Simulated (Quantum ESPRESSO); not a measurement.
Input of a Quantum ESPRESSO 7.5 run:

pw.in

```
&CONTROL
  calculation = 'scf'
  prefix = 'pwscf'
  outdir = './tmp'
  pseudo_dir = './pseudo'
  tprnfor = .true.
  tstress = .true.
  disk_io = 'nowf'
/
&SYSTEM
  ibrav = 0
  nat = 2
  ntyp = 2
  ecutwfc = 45
  ecutrho = 360
  nbnd = 23
  occupations = 'smearing'
  smearing = 'fd'
  degauss = 0.00367493
/
&ELECTRONS
  conv_thr = 4d-10
  electron_maxstep = 120
  mixing_beta = 0.5
/
ATOMIC_SPECIES
Rh   102.9055 rh_pbesol_v1.4.uspp.F.UPF
Ru   101.0700 ru_pbesol_v1.2.uspp.F.UPF
CELL_PARAMETERS angstrom
   2.7094150211    0.0000000000    0.0000000000
  -1.3547075106    2.3464222377    0.0000000000
   0.0000000000    0.0000000000    4.2983681000
ATOMIC_POSITIONS crystal
Rh     0.6455620000    0.3491140000   -0.0047770000
Ru     0.0049110000   -0.0011170000    0.5003260000
K_POINTS automatic
11 11 6 0 0 0
```

Potentials or basis: GBRV 1.5 PBEsol.

Run with:

```sh
$ OMP_NUM_THREADS=1 mpirun -n 2 pw.x -nk 2 -in pw.in > pw.out
```

(1) Predict the largest force.

(2) Predict the band gap on the k mesh.

Results:

(1) 0.687 eV/Å.

(2) none (metal or under the smearing width).

The PBEsol single point behind this (2 atoms in its input) took 77 s of wall time on 2 MPI ranks of Arm Neoverse V1. The host was shared, so the time is rough.
